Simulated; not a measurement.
**WGe+ (doublet): SPW92, PBE, BLYP, r2SCAN, PBE0, B3LYP, wB97M-V, B2PLYP, RPA-PBE over vertical gaps between states, def2-SVP**

How well do these functionals follow the top wave-function level for WGe+ (doublet) over vertical gaps between states?

Computed with an electronic-structure code, Gaussian basis. Level: def2-SVP, all electrons in the functionals, frozen cores in the correlation of double hybrids and RPA.

Plan: SPW92, PBE, BLYP, r2SCAN, PBE0, B3LYP, wB97M-V, B2PLYP, RPA-PBE, at charge 1, doublet; charge 1, quartet.

7 further runs of the same task are left out: 4 that didn't finish, 3 set aside as unsound or not needed.

## Step 1: The system

The geometry is a PBE0/def2-TZVP stationary point (not a proven minimum). No spin-orbit coupling is included. Elements past krypton take def2 core potentials. The filled d shell of Ge may be among the frozen orbitals whatever the setting's name suggests; the logs give the count.

2 atoms, charge 1, spin multiplicity 2.

Atoms are counted from 1 here; the program's logs count them from 0.

Bond lengths: W1–Ge2 2.450 Å.

No dispersion term is added; wB97M-V holds VV10 nonlocal correlation. B3LYP takes the VWN-RPA correlation.

The geometry shown and the zero of energy belong to the point charge 1, doublet. The yardstick, UCCSD(T), and other wave-function levels (R restricted, U unrestricted, valence and pair active spaces) come from earlier runs.

## Step 2: SPW92, charge 1, doublet

in.yaml reads:

```yaml
crystal:
  periodic: [false, false, false]
  atoms:
    - {symbol: W, position_ang: [0.000000, 0.000000, 0.000000]}
    - {symbol: Ge, position_ang: [0.000000, 0.000000, 2.449800]}
basis:
  gaussian: {orbitals: def2-SVP}
total_charge: 1
magnetization: {spin_polarized: true, initial_magnetization: 1}
hamiltonian: {xc: {name: SPW92}}
```

Launch:

```console
$ dft run in.yaml --threads 1 --pin off --events-out ev --progress --plain --max-ram 2393MiB
```

What it wrote, shortened:

```text
Functional definition: SPW92
  name "SPW92"
  cite "Dirac, Proc. Camb. Phil. Soc. 26, 376 (1930) doi:10.1017/S0305004100016108"
  cite "Slater, Phys. Rev. 81, 385 (1951) doi:10.1103/PhysRev.81.385"
  cite "Perdew & Wang, Phys. Rev. B 45, 13244 (1992) doi:10.1103/PhysRevB.45.13244"
[...]
658 factors; their error is unknown
[...]
mean field -58234.72286506 eV, -2140.0865923779 hartree, gradient 5.3e-6 eV, S^2 2.234493; 31 other end points of the search recorded, 0 dependent functions left out
reference -58234.72289668 eV, -2140.0865935400 hartree; 23, 22 occupied and 41, 42 virtual orbitals, 658 factors
Total energy: -58234.72289668 eV, -2140.0865935400 hartree
```

Wall time 37 s (1 thread of Arm Neoverse V2, shared host).

From the report: ⟨S²⟩ of the determinant 2.234 (pure doublet: 0.75). The determinant is far from a pure spin state, so its energy mixes those of several spin states (harmless only where they are near-degenerate, as at dissociation).

## Step 3: SPW92, charge 1, quartet

Changes to in.yaml since step 2:

```diff
@@ -8,3 +8,3 @@
 total_charge: 1
-magnetization: {spin_polarized: true, initial_magnetization: 1}
+magnetization: {spin_polarized: true, initial_magnetization: 3}
 hamiltonian: {xc: {name: SPW92}}
```

The command is unchanged.

What it wrote, shortened:

```text
Functional definition: SPW92
  name "SPW92"
  cite "Dirac, Proc. Camb. Phil. Soc. 26, 376 (1930) doi:10.1017/S0305004100016108"
  cite "Slater, Phys. Rev. 81, 385 (1951) doi:10.1103/PhysRev.81.385"
  cite "Perdew & Wang, Phys. Rev. B 45, 13244 (1992) doi:10.1103/PhysRevB.45.13244"
[...]
658 factors; their error is unknown
[...]
mean field -58235.21141128 eV, -2140.1045461206 hartree, gradient 8.0e-6 eV, S^2 4.153143; 12 other end points of the search recorded, 0 dependent functions left out
reference -58235.21144320 eV, -2140.1045472934 hartree; 24, 21 occupied and 40, 43 virtual orbitals, 658 factors
Total energy: -58235.21144320 eV, -2140.1045472934 hartree
```

Run time: 14 s. Hardware: 1 thread of Arm Neoverse V2, shared host.

From the report: ⟨S²⟩ of the determinant 4.153 (pure quartet: 3.75).

From charge 1, doublet: -488.5 meV.

## Step 4: PBE, charge 1, doublet

Changes to in.yaml since step 3:

```diff
@@ -8,3 +8,4 @@
 total_charge: 1
-magnetization: {spin_polarized: true, initial_magnetization: 3}
-hamiltonian: {xc: {name: SPW92}}
+magnetization: {spin_polarized: true, initial_magnetization: 1}
+hamiltonian: {xc: {name: PBE}}
+output: {orbitals: {seedname: orbitals}}
```

The command is unchanged.

What it wrote, shortened:

```text
Functional definition: PBE
  name "PBE"
  cite "Perdew, Burke & Ernzerhof, Phys. Rev. Lett. 77, 3865 (1996) doi:10.1103/PhysRevLett.77.3865"
  parent pbe
[...]
658 factors; their error is unknown
[...]
mean field -58317.06916173 eV, -2143.1127629642 hartree, gradient 7.9e-6 eV, S^2 2.347549; 32 other end points of the search recorded, 0 dependent functions left out
reference -58317.06919603 eV, -2143.1127642250 hartree; 23, 22 occupied and 41, 42 virtual orbitals, 658 factors
Total energy: -58317.06919603 eV, -2143.1127642250 hartree
```

It took 72 s on 1 thread of Arm Neoverse V2, shared host.

From the report: ⟨S²⟩ of the determinant 2.348 (pure doublet: 0.75). The determinant is far from a pure spin state, so its energy mixes those of several spin states (harmless only where they are near-degenerate, as at dissociation).

## Step 5: PBE, charge 1, quartet

Changes to in.yaml since step 4:

```diff
@@ -8,3 +8,3 @@
 total_charge: 1
-magnetization: {spin_polarized: true, initial_magnetization: 1}
+magnetization: {spin_polarized: true, initial_magnetization: 3}
 hamiltonian: {xc: {name: PBE}}
```

The command is unchanged.

What it wrote, shortened:

```text
Functional definition: PBE
  name "PBE"
  cite "Perdew, Burke & Ernzerhof, Phys. Rev. Lett. 77, 3865 (1996) doi:10.1103/PhysRevLett.77.3865"
  parent pbe
[...]
658 factors; their error is unknown
[...]
mean field -58317.53052623 eV, -2143.1297177970 hartree, gradient 3.1e-6 eV, S^2 4.336751; 31 other end points of the search recorded, 0 dependent functions left out
reference -58317.53056085 eV, -2143.1297190692 hartree; 24, 21 occupied and 40, 43 virtual orbitals, 658 factors
Total energy: -58317.53056085 eV, -2143.1297190692 hartree
```

It took 52 s on 1 thread of Arm Neoverse V2, shared host.

From the report: ⟨S²⟩ of the determinant 4.337 (pure quartet: 3.75). The determinant is far from a pure spin state, so its energy mixes those of several spin states (harmless only where they are near-degenerate, as at dissociation).

From charge 1, doublet: -461.4 meV.

## Step 6: BLYP, charge 1, doublet

in.yaml reads:

```yaml
crystal:
  periodic: [false, false, false]
  atoms:
    - {symbol: W, position_ang: [0.000000, 0.000000, 0.000000]}
    - {symbol: Ge, position_ang: [0.000000, 0.000000, 2.449800]}
basis:
  gaussian: {orbitals: def2-SVP}
total_charge: 1
magnetization: {spin_polarized: true, initial_magnetization: 1}
hamiltonian: {xc: {name: BLYP}}
```

Same command.

What it wrote, shortened:

```text
Functional definition: BLYP
  name "BLYP"
  cite "Becke, Phys. Rev. A 38, 3098 (1988) doi:10.1103/PhysRevA.38.3098"
  cite "Lee, Yang & Parr, Phys. Rev. B 37, 785 (1988) doi:10.1103/PhysRevB.37.785"
[...]
658 factors; their error is unknown
[...]
mean field -58326.27518996 eV, -2143.4510782617 hartree, gradient 2.4e-6 eV, S^2 2.322666; 38 other end points of the search recorded, 0 dependent functions left out
reference -58326.27543489 eV, -2143.4510872628 hartree; 23, 22 occupied and 41, 42 virtual orbitals, 658 factors
Total energy: -58326.27543489 eV, -2143.4510872628 hartree
```

It took 1.8 min on 1 thread of Arm Neoverse V2, shared host.

From the report: ⟨S²⟩ of the determinant 2.323 (pure doublet: 0.75). The determinant is far from a pure spin state, so its energy mixes those of several spin states (harmless only where they are near-degenerate, as at dissociation).

## Step 7: BLYP, charge 1, quartet

Changes to in.yaml since step 6:

```diff
@@ -8,3 +8,3 @@
 total_charge: 1
-magnetization: {spin_polarized: true, initial_magnetization: 1}
+magnetization: {spin_polarized: true, initial_magnetization: 3}
 hamiltonian: {xc: {name: BLYP}}
```

Launched as before.

What it wrote, shortened:

```text
Functional definition: BLYP
  name "BLYP"
  cite "Becke, Phys. Rev. A 38, 3098 (1988) doi:10.1103/PhysRevA.38.3098"
  cite "Lee, Yang & Parr, Phys. Rev. B 37, 785 (1988) doi:10.1103/PhysRevB.37.785"
[...]
658 factors; their error is unknown
[...]
mean field -58326.63325478 eV, -2143.4642369012 hartree, gradient 1.4e-5 eV, S^2 4.261635; 29 other end points of the search recorded, 0 dependent functions left out
reference -58326.63350147 eV, -2143.4642459668 hartree; 24, 21 occupied and 40, 43 virtual orbitals, 658 factors
Total energy: -58326.63350147 eV, -2143.4642459668 hartree
```

It took 54 s on 1 thread of Arm Neoverse V2, shared host.

From the report: ⟨S²⟩ of the determinant 4.262 (pure quartet: 3.75). The determinant is far from a pure spin state, so its energy mixes those of several spin states (harmless only where they are near-degenerate, as at dissociation).

From charge 1, doublet: -358.1 meV.

## Step 8: r2SCAN, charge 1, doublet

Changes to in.yaml since step 7:

```diff
@@ -8,3 +8,3 @@
 total_charge: 1
-magnetization: {spin_polarized: true, initial_magnetization: 3}
-hamiltonian: {xc: {name: BLYP}}
+magnetization: {spin_polarized: true, initial_magnetization: 1}
+hamiltonian: {xc: {name: r2SCAN}}
```

Same command.

What it wrote, shortened:

```text
Functional definition: r2SCAN
  name "r2SCAN"
  cite "Furness, Kaplan, Ning, Perdew & Sun, J. Phys. Chem. Lett. 11, 8208 (2020) doi:10.1021/acs.jpclett.0c02405"
  cite "Furness, Kaplan, Ning, Perdew & Sun, J. Phys. Chem. Lett. 11, 9248 (2020) doi:10.1021/acs.jpclett.0c03077"
  parent r2scan
[...]
658 factors; their error is unknown
[...]
mean field -58325.31277708 eV, -2143.4157102407 hartree, gradient 2.5e-6 eV, S^2 2.499377; 39 other end points of the search recorded, 0 dependent functions left out
reference -58325.31279461 eV, -2143.4157108852 hartree; 23, 22 occupied and 41, 42 virtual orbitals, 658 factors
Total energy: -58325.31279461 eV, -2143.4157108852 hartree
```

Wall time 4.1 min (1 thread of Arm Neoverse V2, shared host).

From the report: ⟨S²⟩ of the determinant 2.499 (pure doublet: 0.75). The determinant is far from a pure spin state, so its energy mixes those of several spin states (harmless only where they are near-degenerate, as at dissociation).

## Step 9: r2SCAN, charge 1, quartet

Changes to in.yaml since step 8:

```diff
@@ -8,3 +8,3 @@
 total_charge: 1
-magnetization: {spin_polarized: true, initial_magnetization: 1}
+magnetization: {spin_polarized: true, initial_magnetization: 3}
 hamiltonian: {xc: {name: r2SCAN}}
```

Launched as before.

What it wrote, shortened:

```text
Functional definition: r2SCAN
  name "r2SCAN"
  cite "Furness, Kaplan, Ning, Perdew & Sun, J. Phys. Chem. Lett. 11, 8208 (2020) doi:10.1021/acs.jpclett.0c02405"
  cite "Furness, Kaplan, Ning, Perdew & Sun, J. Phys. Chem. Lett. 11, 9248 (2020) doi:10.1021/acs.jpclett.0c03077"
  parent r2scan
[...]
658 factors; their error is unknown
[...]
mean field -58325.74255393 eV, -2143.4315042487 hartree, gradient 3.0e-6 eV, S^2 4.493902; 31 other end points of the search recorded, 0 dependent functions left out
reference -58325.74257145 eV, -2143.4315048927 hartree; 24, 21 occupied and 40, 43 virtual orbitals, 658 factors
Total energy: -58325.74257145 eV, -2143.4315048927 hartree
```

Wall time 2.7 min (1 thread of Arm Neoverse V2, shared host).

From the report: ⟨S²⟩ of the determinant 4.494 (pure quartet: 3.75). The determinant is far from a pure spin state, so its energy mixes those of several spin states (harmless only where they are near-degenerate, as at dissociation).

From charge 1, doublet: -429.8 meV.

## Step 10: PBE0, charge 1, doublet

Changes to in.yaml since step 9:

```diff
@@ -8,3 +8,4 @@
 total_charge: 1
-magnetization: {spin_polarized: true, initial_magnetization: 3}
-hamiltonian: {xc: {name: r2SCAN}}
+magnetization: {spin_polarized: true, initial_magnetization: 1}
+hamiltonian: {xc: {name: PBE0}}
+output: {orbitals: {seedname: orbitals}}
```

The command is unchanged.

What it wrote, shortened:

```text
Functional definition: PBE0
  name "PBE0"
  cite "Adamo & Barone, J. Chem. Phys. 110, 6158 (1999) doi:10.1063/1.478522"
  cite "Perdew, Burke & Ernzerhof, Phys. Rev. Lett. 77, 3865 (1996) doi:10.1103/PhysRevLett.77.3865"
  parent pbe
[...]
630 factors; integrals over basis functions are off by at most 4.1e-4 eV
[...]
mean field -58316.94001074 eV, -2143.1080167530 hartree, gradient 6.6e-6 eV, S^2 2.471402; 22 other end points of the search recorded, 0 dependent functions left out
reference -58316.94003623 eV, -2143.1080176898 hartree; 23, 22 occupied and 41, 42 virtual orbitals, 630 factors
Total energy: -58316.94003623 eV, -2143.1080176898 hartree
```

Wall time 78 s (1 thread of Arm Neoverse V2, shared host).

From the report: ⟨S²⟩ of the determinant 2.471 (pure doublet: 0.75). The determinant is far from a pure spin state, so its energy mixes those of several spin states (harmless only where they are near-degenerate, as at dissociation).

## Step 11: PBE0, charge 1, quartet

Changes to in.yaml since step 10:

```diff
@@ -8,3 +8,3 @@
 total_charge: 1
-magnetization: {spin_polarized: true, initial_magnetization: 1}
+magnetization: {spin_polarized: true, initial_magnetization: 3}
 hamiltonian: {xc: {name: PBE0}}
```

Launched as before.

What it wrote, shortened:

```text
Functional definition: PBE0
  name "PBE0"
  cite "Adamo & Barone, J. Chem. Phys. 110, 6158 (1999) doi:10.1063/1.478522"
  cite "Perdew, Burke & Ernzerhof, Phys. Rev. Lett. 77, 3865 (1996) doi:10.1103/PhysRevLett.77.3865"
  parent pbe
[...]
630 factors; integrals over basis functions are off by at most 4.1e-4 eV
[...]
mean field -58317.47333901 eV, -2143.1276162053 hartree, gradient 1.5e-5 eV, S^2 4.396728; 22 other end points of the search recorded, 0 dependent functions left out
reference -58317.47336550 eV, -2143.1276171789 hartree; 24, 21 occupied and 40, 43 virtual orbitals, 630 factors
Total energy: -58317.47336550 eV, -2143.1276171789 hartree
```

Wall time 43 s (1 thread of Arm Neoverse V2, shared host).

From the report: ⟨S²⟩ of the determinant 4.397 (pure quartet: 3.75). The determinant is far from a pure spin state, so its energy mixes those of several spin states (harmless only where they are near-degenerate, as at dissociation).

From charge 1, doublet: -533.3 meV.

## Step 12: B3LYP, charge 1, doublet

in.yaml reads:

```yaml
crystal:
  periodic: [false, false, false]
  atoms:
    - {symbol: W, position_ang: [0.000000, 0.000000, 0.000000]}
    - {symbol: Ge, position_ang: [0.000000, 0.000000, 2.449800]}
basis:
  gaussian: {orbitals: def2-SVP}
total_charge: 1
magnetization: {spin_polarized: true, initial_magnetization: 1}
hamiltonian: {xc: {name: B3LYP}}
```

The command is unchanged.

What it wrote, shortened:

```text
Functional definition: B3LYP
  name "B3LYP"
  cite "Stephens, Devlin, Chabalowski & Frisch, J. Phys. Chem. 98, 11623 (1994) doi:10.1021/j100096a001"
  cite "Becke, Phys. Rev. A 38, 3098 (1988) doi:10.1103/PhysRevA.38.3098"
  cite "Lee, Yang & Parr, Phys. Rev. B 37, 785 (1988) doi:10.1103/PhysRevB.37.785"
  cite "Vosko, Wilk & Nusair, Can. J. Phys. 58, 1200 (1980) doi:10.1139/p80-159"
[...]
630 factors; integrals over basis functions are off by at most 4.1e-4 eV
[...]
mean field -58326.39452849 eV, -2143.4554638718 hartree, gradient 5.2e-6 eV, S^2 2.388523; 19 other end points of the search recorded, 0 dependent functions left out
reference -58326.39471285 eV, -2143.4554706470 hartree; 23, 22 occupied and 41, 42 virtual orbitals, 630 factors
Total energy: -58326.39471285 eV, -2143.4554706470 hartree
```

It took 91 s on 1 thread of Arm Neoverse V2, shared host.

From the report: ⟨S²⟩ of the determinant 2.389 (pure doublet: 0.75). The determinant is far from a pure spin state, so its energy mixes those of several spin states (harmless only where they are near-degenerate, as at dissociation).

## Step 13: B3LYP, charge 1, quartet

Changes to in.yaml since step 12:

```diff
@@ -8,3 +8,3 @@
 total_charge: 1
-magnetization: {spin_polarized: true, initial_magnetization: 1}
+magnetization: {spin_polarized: true, initial_magnetization: 3}
 hamiltonian: {xc: {name: B3LYP}}
```

Launched as before.

What it wrote, shortened:

```text
Functional definition: B3LYP
  name "B3LYP"
  cite "Stephens, Devlin, Chabalowski & Frisch, J. Phys. Chem. 98, 11623 (1994) doi:10.1021/j100096a001"
  cite "Becke, Phys. Rev. A 38, 3098 (1988) doi:10.1103/PhysRevA.38.3098"
  cite "Lee, Yang & Parr, Phys. Rev. B 37, 785 (1988) doi:10.1103/PhysRevB.37.785"
  cite "Vosko, Wilk & Nusair, Can. J. Phys. 58, 1200 (1980) doi:10.1139/p80-159"
[...]
630 factors; integrals over basis functions are off by at most 4.1e-4 eV
[...]
mean field -58326.80679437 eV, -2143.4706143636 hartree, gradient 1.3e-5 eV, S^2 4.284878; 19 other end points of the search recorded, 0 dependent functions left out
reference -58326.80698034 eV, -2143.4706211977 hartree; 24, 21 occupied and 40, 43 virtual orbitals, 630 factors
Total energy: -58326.80698034 eV, -2143.4706211977 hartree
```

Wall time 37 s (1 thread of Arm Neoverse V2, shared host).

From the report: ⟨S²⟩ of the determinant 4.285 (pure quartet: 3.75). The determinant is far from a pure spin state, so its energy mixes those of several spin states (harmless only where they are near-degenerate, as at dissociation).

From charge 1, doublet: -412.3 meV.

## Step 14: wB97M-V, charge 1, doublet

Changes to in.yaml since step 13:

```diff
@@ -8,3 +8,4 @@
 total_charge: 1
-magnetization: {spin_polarized: true, initial_magnetization: 3}
-hamiltonian: {xc: {name: B3LYP}}
+magnetization: {spin_polarized: true, initial_magnetization: 1}
+hamiltonian: {xc: {name: wB97M-V}}
+output: {orbitals: {seedname: orbitals}}
```

The command is unchanged.

What it wrote, shortened:

```text
Functional definition: wB97M-V
  name "wB97M-V"
  cite "Mardirossian & Head-Gordon, J. Chem. Phys. 144, 214110 (2016) doi:10.1063/1.4952647"
  cite "Becke, J. Chem. Phys. 107, 8554 (1997) doi:10.1063/1.475007"
  cite "Vydrov & Van Voorhis, J. Chem. Phys. 133, 244103 (2010) doi:10.1063/1.3521275"
  # Of w^i u^j: cxij and so on, Table III.
[...]
  gx(w, u) = 1 - cx + cx01*u + cx10*w
  gss(w, u) = css00 + css04*u^4 + css10*w + css20*w^2 + css43*w^4*u^3
  gos(w, u) = cos00 + cos10*w + (cos20 + cos21*u)*w^2 + (cos60 + cos61*u)*w^6
[...]
      + integral(e_c_pw_mod_opposite_spin*gos(b97_w_opposite, b97_u_opposite)) + vv10(b, c)
630 factors; integrals over basis functions are off by at most 4.1e-4 eV
156 factors; integrals over basis functions are off by at most 6.5e-4 eV
[...]
mean field -58318.55266594 eV, -2143.1672807384 hartree, gradient 9.9e-6 eV, S^2 2.278469; 23 other end points of the search recorded, 0 dependent functions left out
reference -58318.55270608 eV, -2143.1672822137 hartree; 23, 22 occupied and 41, 42 virtual orbitals, 630 factors
Total energy: -58318.55270608 eV, -2143.1672822137 hartree
```

Run time: 6.4 min. Hardware: 1 thread of Arm Neoverse V2, shared host; peak memory 0.35 GiB.

From the report: ⟨S²⟩ of the determinant 2.278 (pure doublet: 0.75). The determinant is far from a pure spin state, so its energy mixes those of several spin states (harmless only where they are near-degenerate, as at dissociation).

## Step 15: wB97M-V, charge 1, quartet

Changes to in.yaml since step 14:

```diff
@@ -8,3 +8,3 @@
 total_charge: 1
-magnetization: {spin_polarized: true, initial_magnetization: 1}
+magnetization: {spin_polarized: true, initial_magnetization: 3}
 hamiltonian: {xc: {name: wB97M-V}}
```

Same command.

What it wrote, shortened:

```text
Functional definition: wB97M-V
  name "wB97M-V"
  cite "Mardirossian & Head-Gordon, J. Chem. Phys. 144, 214110 (2016) doi:10.1063/1.4952647"
  cite "Becke, J. Chem. Phys. 107, 8554 (1997) doi:10.1063/1.475007"
  cite "Vydrov & Van Voorhis, J. Chem. Phys. 133, 244103 (2010) doi:10.1063/1.3521275"
  # Of w^i u^j: cxij and so on, Table III.
[...]
  gx(w, u) = 1 - cx + cx01*u + cx10*w
  gss(w, u) = css00 + css04*u^4 + css10*w + css20*w^2 + css43*w^4*u^3
  gos(w, u) = cos00 + cos10*w + (cos20 + cos21*u)*w^2 + (cos60 + cos61*u)*w^6
[...]
      + integral(e_c_pw_mod_opposite_spin*gos(b97_w_opposite, b97_u_opposite)) + vv10(b, c)
630 factors; integrals over basis functions are off by at most 4.1e-4 eV
156 factors; integrals over basis functions are off by at most 6.5e-4 eV
[...]
mean field -58319.13243429 eV, -2143.1885868325 hartree, gradient 1.0e-6 eV, S^2 3.992856; 9 other end points of the search recorded, 0 dependent functions left out
reference -58319.13247402 eV, -2143.1885882925 hartree; 24, 21 occupied and 40, 43 virtual orbitals, 630 factors
Total energy: -58319.13247402 eV, -2143.1885882925 hartree
```

Run time: 2.3 min. Hardware: 1 thread of Arm Neoverse V2, shared host; peak memory 0.39 GiB.

From the report: ⟨S²⟩ of the determinant 3.993 (pure quartet: 3.75).

From charge 1, doublet: -579.8 meV.

## Step 16: B2PLYP, charge 1, doublet

in.yaml reads:

```yaml
crystal:
  periodic: [false, false, false]
  atoms:
    - {symbol: W, position_ang: [0.000000, 0.000000, 0.000000]}
    - {symbol: Ge, position_ang: [0.000000, 0.000000, 2.449800]}
basis:
  gaussian: {orbitals: def2-SVP}
total_charge: 1
magnetization: {spin_polarized: true, initial_magnetization: 1}
hamiltonian: {xc: {name: B2PLYP}}
correlation: {electrons: outside_noble_gas}
```

Launched as before.

What it wrote, shortened:

```text
Functional definition: B2PLYP
  name "B2PLYP"
  cite "Grimme, J. Chem. Phys. 124, 034108 (2006) doi:10.1063/1.2148954"
  cite "Becke, Phys. Rev. A 38, 3098 (1988) doi:10.1103/PhysRevA.38.3098"
  cite "Lee, Yang & Parr, Phys. Rev. B 37, 785 (1988) doi:10.1103/PhysRevB.37.785"
[...]
630 factors; integrals over basis functions are off by at most 4.1e-4 eV
[...]
mean field -58305.95386026 eV, -2142.7042831697 hartree, gradient 2.3e-6 eV, S^2 2.528429; 20 other end points of the search recorded, 0 dependent functions left out
18 core orbitals not correlated: weight in the atoms' cores, before any rotation towards them, 0.999 or more for the frozen orbitals, at most 0.000 for the correlated occupied ones
reference -58305.95397603 eV, -2142.7042874241 hartree; 5, 4 occupied and 41, 42 virtual orbitals, 630 factors
second order -6.04976480 eV of doubles, -0.00000000 eV of singles
Total energy: -58307.58741253 eV, -2142.7643151081 hartree
```

It took 2.2 min on 1 thread of Arm Neoverse V2, shared host.

From the report: ⟨S²⟩ of the determinant 2.528 (pure doublet: 0.75). The determinant is far from a pure spin state, so its energy mixes those of several spin states (harmless only where they are near-degenerate, as at dissociation).

(Part 1 of 2 ends here.)
